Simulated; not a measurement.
# H₄InNOS: one molecule under many settings, part 2 of 2

Gaussian basis; the settings change from run to run. The steps go on from the part before.

## (7) BHLYP/def2-TZVP

Set apart from the defaults: a grid of angular degree 47.

in.yaml

```yaml
crystal:
  periodic: [false, false, false]
  atoms:
    - {symbol: N, position_ang: [-0.662834, 1.447738, -0.601598]}
    - {symbol: In, position_ang: [0.223543, -0.169714, 0.201156]}
    - {symbol: O, position_ang: [1.910103, 0.187730, 1.176274]}
    - {symbol: S, position_ang: [-0.674918, -2.371904, 0.241972]}
    - {symbol: H, position_ang: [-1.239740, 1.288091, -1.414947]}
    - {symbol: H, position_ang: [-0.039778, 2.221862, -0.787461]}
    - {symbol: H, position_ang: [2.259975, -0.583744, 1.627060]}
    - {symbol: H, position_ang: [-1.776351, -2.020050, -0.442466]}
basis:
  gaussian: {orbitals: def2-TZVP, final_grid: {core_spheres: 20, valence_spheres: 16, degree: 47}}
hamiltonian: {xc: {name: BHLYP}}
output: {forces: true}
```

On the command line:

```console
dft run in.yaml --threads 4 --pin off --events-out ev --progress --plain --max-ram 10444MiB
```

The program printed, cut to the lines that bear on the results:

```text
Functional definition: BHLYP
  name "BHLYP"
  cite "Becke, J. Chem. Phys. 98, 1372 (1993) doi:10.1063/1.464304"
  cite "Becke, Phys. Rev. A 38, 3098 (1988) doi:10.1103/PhysRevA.38.3098"
  cite "Lee, Yang & Parr, Phys. Rev. B 37, 785 (1988) doi:10.1103/PhysRevB.37.785"
[...]
1341 factors; their error is unknown
[...]
mean field -19610.79958501 eV, -720.6835920717 hartree, gradient 2.3e-5 eV, S^2 0.000000; 0 other end points of the search recorded, 0 dependent functions left out
[...]
reference -19610.79977402 eV, -720.6835990178 hartree; 28, 28 occupied and 145, 145 virtual orbitals, 1341 factors
Total energy: -19610.79977402 eV, -720.6835990178 hartree
Atom 0 at    -0.662834     1.447738    -0.601598 Å, force     0.096525     0.140137    -0.392465 eV/Å
Atom 1 at     0.223543    -0.169714     0.201156 Å, force     0.096396     0.125798     0.089056 eV/Å
Atom 2 at     1.910103     0.187730     1.176274 Å, force     0.026242    -0.495019     0.149123 eV/Å
Atom 3 at    -0.674918    -2.371904     0.241972 Å, force    -0.246380     0.056053    -0.155725 eV/Å
Atom 4 at    -1.239740     1.288091    -1.414947 Å, force     0.185227     0.102683     0.296926 eV/Å
Atom 5 at    -0.039778     2.221862    -0.787461 Å, force    -0.262395    -0.248621     0.066140 eV/Å
Atom 6 at     2.259975    -0.583744     1.627060 Å, force    -0.105851     0.430474    -0.193648 eV/Å
Atom 7 at    -1.776351    -2.020050    -0.442466 Å, force     0.210236    -0.111504     0.140593 eV/Å
Dipole moment:    -0.157236    -0.037698    -0.344231 e Å
```

It took 3.1 s on 4 threads of AMD EPYC 7B13, shared host; peak memory 0.46 GiB.

Largest force 0.518 eV/Å, dipole 1.83 D.

## (8) CAM-B3LYP/def2-TZVPP

Options: multiplicity 3, atoms shaken by 0.03 Å.

in.yaml

```yaml
crystal:
  periodic: [false, false, false]
  atoms:
    - {symbol: N, position_ang: [-0.742587, 1.408268, -0.524732]}
    - {symbol: In, position_ang: [0.205712, -0.154582, 0.215192]}
    - {symbol: O, position_ang: [1.848119, 0.182901, 1.174614]}
    - {symbol: S, position_ang: [-0.679251, -2.402046, 0.232451]}
    - {symbol: H, position_ang: [-1.236161, 1.300889, -1.432438]}
    - {symbol: H, position_ang: [-0.008501, 2.146950, -0.819688]}
    - {symbol: H, position_ang: [2.234266, -0.607286, 1.604091]}
    - {symbol: H, position_ang: [-1.752612, -2.026805, -0.424104]}
basis:
  gaussian: {orbitals: def2-TZVPP}
magnetization: {spin_polarized: true, initial_magnetization: 2}
hamiltonian: {xc: {name: CAM-B3LYP}}
output: {forces: true}
```

Same command.

The program printed, cut to the lines that bear on the results:

```text
Functional definition: CAM-B3LYP
  name "CAM-B3LYP"
  cite "Yanai, Tew & Handy, Chem. Phys. Lett. 393, 51 (2004) doi:10.1016/j.cplett.2004.06.011"
  cite "Iikura, Tsuneda, Yanai & Hirao, J. Chem. Phys. 115, 3540 (2001) doi:10.1063/1.1383587"
  cite "Becke, Phys. Rev. A 38, 3098 (1988) doi:10.1103/PhysRevA.38.3098"
  cite "Lee, Yang & Parr, Phys. Rev. B 37, 785 (1988) doi:10.1103/PhysRevB.37.785"
  cite "Vosko, Wilk & Nusair, Can. J. Phys. 58, 1200 (1980) doi:10.1139/p80-159"
[...]
  # Exact exchange under (alpha + beta erf(omega r))/r, Becke's under what is left of 1/r.
[...]
1303 factors; their error is unknown
317 factors; integrals over basis functions are off by at most 1.2e-5 eV
[...]
mean field -19608.69986199 eV, -720.6064286741 hartree, gradient 8.9e-6 eV, S^2 2.012557; 6 other end points of the search recorded, 0 dependent functions left out
[...]
reference -19608.70000565 eV, -720.6064339533 hartree; 29, 27 occupied and 181, 183 virtual orbitals, 1303 factors
Total energy: -19608.70000565 eV, -720.6064339533 hartree
Atom 0 at    -0.742587     1.408268    -0.524732 Å, force    -0.397189     4.450937    -3.072498 eV/Å
Atom 1 at     0.205712    -0.154582     0.215192 Å, force     1.443395    -2.244213     0.037830 eV/Å
Atom 2 at     1.848119     0.182901     1.174614 Å, force     1.682135    -0.272296     1.629734 eV/Å
Atom 3 at    -0.679251    -2.402046     0.232451 Å, force    -0.263924    -1.856944     0.426894 eV/Å
Atom 4 at    -1.236161     1.300889    -1.432438 Å, force    -0.339421    -0.082875     0.765681 eV/Å
Atom 5 at    -0.008501     2.146950    -0.819688 Å, force    -1.190570    -0.925804     0.849466 eV/Å
Atom 6 at     2.234266    -0.607286     1.604091 Å, force    -0.253501     0.809164    -0.350263 eV/Å
Atom 7 at    -1.752612    -2.026805    -0.424104 Å, force    -0.680924     0.122032    -0.286845 eV/Å
Dipole moment:    -0.539078     0.208632    -0.266905 e Å
```

Wall time 19 s (4 threads of AMD EPYC 7B13, shared host); peak memory 1.1 GiB.

Largest force 5.423 eV/Å, dipole 3.06 D, ⟨S²⟩ 2.013.

## (9) revPBE0/ANO-RCC-VTZP

This run has finite nuclei, D3(BJ) with three-body dispersion.

in.yaml

```yaml
crystal:
  periodic: [false, false, false]
  atoms:
    - {symbol: N, position_ang: [-0.662834, 1.447738, -0.601598]}
    - {symbol: In, position_ang: [0.223543, -0.169714, 0.201156]}
    - {symbol: O, position_ang: [1.910103, 0.187730, 1.176274]}
    - {symbol: S, position_ang: [-0.674918, -2.371904, 0.241972]}
    - {symbol: H, position_ang: [-1.239740, 1.288091, -1.414947]}
    - {symbol: H, position_ang: [-0.039778, 2.221862, -0.787461]}
    - {symbol: H, position_ang: [2.259975, -0.583744, 1.627060]}
    - {symbol: H, position_ang: [-1.776351, -2.020050, -0.442466]}
basis:
  gaussian: {orbitals: ANO-RCC-VTZP, nuclear_model: gaussian}
hamiltonian: {xc: {name: revPBE0}, dispersion: d3bjatm}
output: {forces: true}
```

The command is unchanged.

The program printed, cut to the lines that bear on the results:

```text
Functional definition: revPBE0
  name "revPBE0"
  cite "Zhang & Yang, Phys. Rev. Lett. 80, 890 (1998) doi:10.1103/PhysRevLett.80.890"
  cite "Adamo & Barone, J. Chem. Phys. 110, 6158 (1999) doi:10.1063/1.478522"
  cite "Perdew, Burke & Ernzerhof, Phys. Rev. Lett. 77, 3865 (1996) doi:10.1103/PhysRevLett.77.3865"
[...]
1810 factors; their error is unknown
[...]
mean field -174489.92108028 eV, -6412.3863261838 hartree, gradient 5.4e-5 eV, S^2 0.000000; 0 other end points of the search recorded, 0 dependent functions left out
[...]
reference -174489.92115065 eV, -6412.3863287700 hartree; 42, 42 occupied and 176, 176 virtual orbitals, 1810 factors
Total energy: -174490.23237633 eV, -6412.3977661028 hartree
Relativity: scalar
Atom 0 at    -0.662834     1.447738    -0.601598 Å, force    -0.051362     0.092024    -0.025703 eV/Å
Atom 1 at     0.223543    -0.169714     0.201156 Å, force    -0.032519     0.007529    -0.037287 eV/Å
Atom 2 at     1.910103     0.187730     1.176274 Å, force     0.150666    -0.069599     0.119789 eV/Å
Atom 3 at    -0.674918    -2.371904     0.241972 Å, force    -0.039402    -0.131075     0.011978 eV/Å
Atom 4 at    -1.239740     1.288091    -1.414947 Å, force     0.022633     0.024725     0.001751 eV/Å
Atom 5 at    -0.039778     2.221862    -0.787461 Å, force    -0.027381    -0.012009    -0.027372 eV/Å
Atom 6 at     2.259975    -0.583744     1.627060 Å, force    -0.014175     0.083638    -0.035364 eV/Å
Atom 7 at    -1.776351    -2.020050    -0.442466 Å, force    -0.008461     0.004767    -0.007793 eV/Å
Dipole moment:    -0.161782    -0.013777    -0.321265 e Å
```

Run time: 9 s. Hardware: 4 threads of AMD EPYC 7B13, shared host; peak memory 0.97 GiB.

Largest force 0.205 eV/Å, dipole 1.73 D.

## (10) r2SCAN50/x2c-TZVPPall

This run has atoms shaken by 0.15 Å, D3(BJ) with three-body dispersion.

in.yaml

```yaml
crystal:
  periodic: [false, false, false]
  atoms:
    - {symbol: N, position_ang: [-0.744329, 1.202494, -0.637032]}
    - {symbol: In, position_ang: [0.246669, -0.121790, 0.215938]}
    - {symbol: O, position_ang: [1.618876, 0.294837, 1.293101]}
    - {symbol: S, position_ang: [-0.684504, -2.329781, 0.179448]}
    - {symbol: H, position_ang: [-1.116595, 1.210699, -1.301187]}
    - {symbol: H, position_ang: [0.196568, 2.172335, -0.592083]}
    - {symbol: H, position_ang: [2.234809, -0.694214, 1.485603]}
    - {symbol: H, position_ang: [-1.886511, -2.018928, -0.520227]}
basis:
  gaussian: {orbitals: x2c-TZVPPall}
hamiltonian: {xc: {name: r2SCAN50}, dispersion: d3bjatm}
output: {forces: true}
```

Same command.

The program printed, cut to the lines that bear on the results:

```text
Functional definition: r2SCAN50
  name "r2SCAN50"
  cite "Bursch, Neugebauer, Ehlert & Grimme, J. Chem. Phys. 156, 134105 (2022) doi:10.1063/5.0086040"
  cite "Furness, Kaplan, Ning, Perdew & Sun, J. Phys. Chem. Lett. 11, 8208 (2020) doi:10.1021/acs.jpclett.0c02405"
  cite "Furness, Kaplan, Ning, Perdew & Sun, J. Phys. Chem. Lett. 11, 9248 (2020) doi:10.1021/acs.jpclett.0c03077"
  parent r2scan
[...]
1634 factors; their error is unknown
[...]
mean field -174494.11554229 eV, -6412.5404698196 hartree, gradient 6.9e-5 eV, S^2 0.000000; 0 other end points of the search recorded, 0 dependent functions left out
[...]
reference -174494.11554966 eV, -6412.5404700903 hartree; 42, 42 occupied and 178, 178 virtual orbitals, 1634 factors
Total energy: -174494.17889014 eV, -6412.5427978102 hartree
Relativity: scalar
Atom 0 at    -0.744329     1.202494    -0.637032 Å, force    15.548626     6.415534    21.990011 eV/Å
Atom 1 at     0.246669    -0.121790     0.215938 Å, force    -3.310677    -4.345382    -1.705487 eV/Å
Atom 2 at     1.618876     0.294837     1.293101 Å, force     7.799063    -4.370468     4.205856 eV/Å
Atom 3 at    -0.684504    -2.329781     0.179448 Å, force    -1.567986     0.195752    -0.921473 eV/Å
Atom 4 at    -1.116595     1.210699    -1.301187 Å, force   -12.570372     0.714855   -23.059456 eV/Å
Atom 5 at     0.196568     2.172335    -0.592083 Å, force    -4.625344    -3.829812    -0.745895 eV/Å
Atom 6 at     2.234809    -0.694214     1.485603 Å, force    -3.155329     5.491204    -0.775077 eV/Å
Atom 7 at    -1.886511    -2.018928    -0.520227 Å, force     1.882019    -0.271684     1.011520 eV/Å
Dipole moment:     0.236777     0.168314    -0.307551 e Å
```

Run time: 6 s. Hardware: 4 threads of AMD EPYC 7B13, shared host; peak memory 0.79 GiB.

Largest force 27.685 eV/Å, dipole 2.03 D.

## (11) The runs in one table

| level | charge | multiplicity | geometry | functions | energy (eV) | time |
| --- | --- | --- | --- | --- | --- | --- |
| LC-wPBE/ANO-RCC-VTZP | 0 | 1 | relaxed | 218 | -174484.585 | 9.5 s |
| revPBE/def2-SVPD | 0 | 1 | relaxed | 134 | -19605.466 | 0.95 s |
| SVWN5/def2-TZVPP | 1 | 2 | relaxed | 210 | -19533.238 | 7 s |
| CCSD/ANO-RCC-VTZP | 0 | 1 | shaken | 218 | -174428.693 | 3.7 min |
| revPBE0/def2-SVP | 0 | 1 | relaxed | 92 | -19603.860 | 0.95 s |
| BHLYP/def2-TZVP | 0 | 1 | relaxed | 173 | -19610.800 | 3.1 s |
| CAM-B3LYP/def2-TZVPP | 0 | 3 | shaken | 210 | -19608.700 | 19 s |
| revPBE0/ANO-RCC-VTZP | 0 | 1 | relaxed | 218 | -174490.232 | 9 s |
| r2SCAN50/x2c-TZVPPall | 0 | 1 | shaken | 220 | -174494.179 | 6 s |

## (12) Results

What follows sums up all 2 parts.

| quantity | value |
| --- | --- |
| runs | 9 |
| quickest | revPBE/def2-SVPD, 0.95 s |
| slowest | CCSD/ANO-RCC-VTZP, 3.7 min |
| spread of total energies, same state and geometry | 154886.4 eV |
| dipole, same state and geometry | 1.73 to 1.86 D |

In words: Run time spans a factor of 235, from revPBE/def2-SVPD to CCSD/ANO-RCC-VTZP. The jobs differ in tasks and options as well as level. The totals spread over 154886 eV; they can't be compared across methods or bases. Some of these runs are scalar-relativistic and others not, which shifts the totals of all-electron atoms past neon by eV; core potentials, where a basis has them, take the core out of the total altogether. At the PBE0-D4/def2-TZVP geometry and in the same state, runs without warnings or point charges leave forces up to 0.52 eV/Å (BHLYP/def2-TZVP), against 27.7 eV/Å where the atoms were moved. At that geometry and state the dipole changes by 8 % between the lowest and highest value.
